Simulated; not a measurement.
The system is GdO.

```
Gd O
1.0
     0.00000    2.70000    2.70000
     2.70000    0.00000    2.70000
     2.70000    2.70000    0.00000
Gd O
1 1
Direct
  0.00000 0.00000 0.00000
  0.75000 0.75000 0.75000
```

Base run:

```yaml
Program: an electronic-structure code
Functional: PBE
Potentials_or_basis: built-in PAW
Cutoff: "420 eV (not typed: the program's choice for these potentials)"
k_mesh: 9 × 9 × 9
Occupations: fermi-dirac, width 0.05 eV
Spin: collinear spin, ferromagnetic start
Starting_moments: "[7.0, 0.0] μB"
Hubbard_terms: Gd f U = 6 eV
```

Its results: band gap on the k mesh none (metal or under the smearing width); pressure -0.2 GPa; net moment 7.93 μB per cell; site moments Gd +7.02; O +0.02 μB.

Q: The run is repeated on the same cell with these changes: hubbard terms from Gd f U = 6 eV to none; hubbard projectors from ortho-atomic (the default) to none. What comes out?

A: Band gap on the k mesh none (metal or under the smearing width); pressure -0.6 GPa; net moment 7.54 μB per cell; site moments Gd +6.83; O -0.01 μB.

Caveats: spin-orbit coupling is left out, which moves the levels of the heavy elements; a cell with one magnetic atom can't hold antiferromagnetic order, which such compounds often take; the magnetic or orbital state may not be the lowest (some runs); without U or exact exchange the f levels are misplaced, which can close gaps and shift moments and volumes (some runs).

Wall time of the runs with 2 atoms in the input: PBE+U band structure, 11 s; PBE band structure, 13 s. They ran on 2 threads of Arm Neoverse V1. Launch command: `dft run input.yaml --threads 2 --pin off --max-ram 5632MiB --backend cpu --events-out ev --progress --plain --runs-dir out`. Each time covers all that its run computed. The hosts were shared, and the program was a development build.
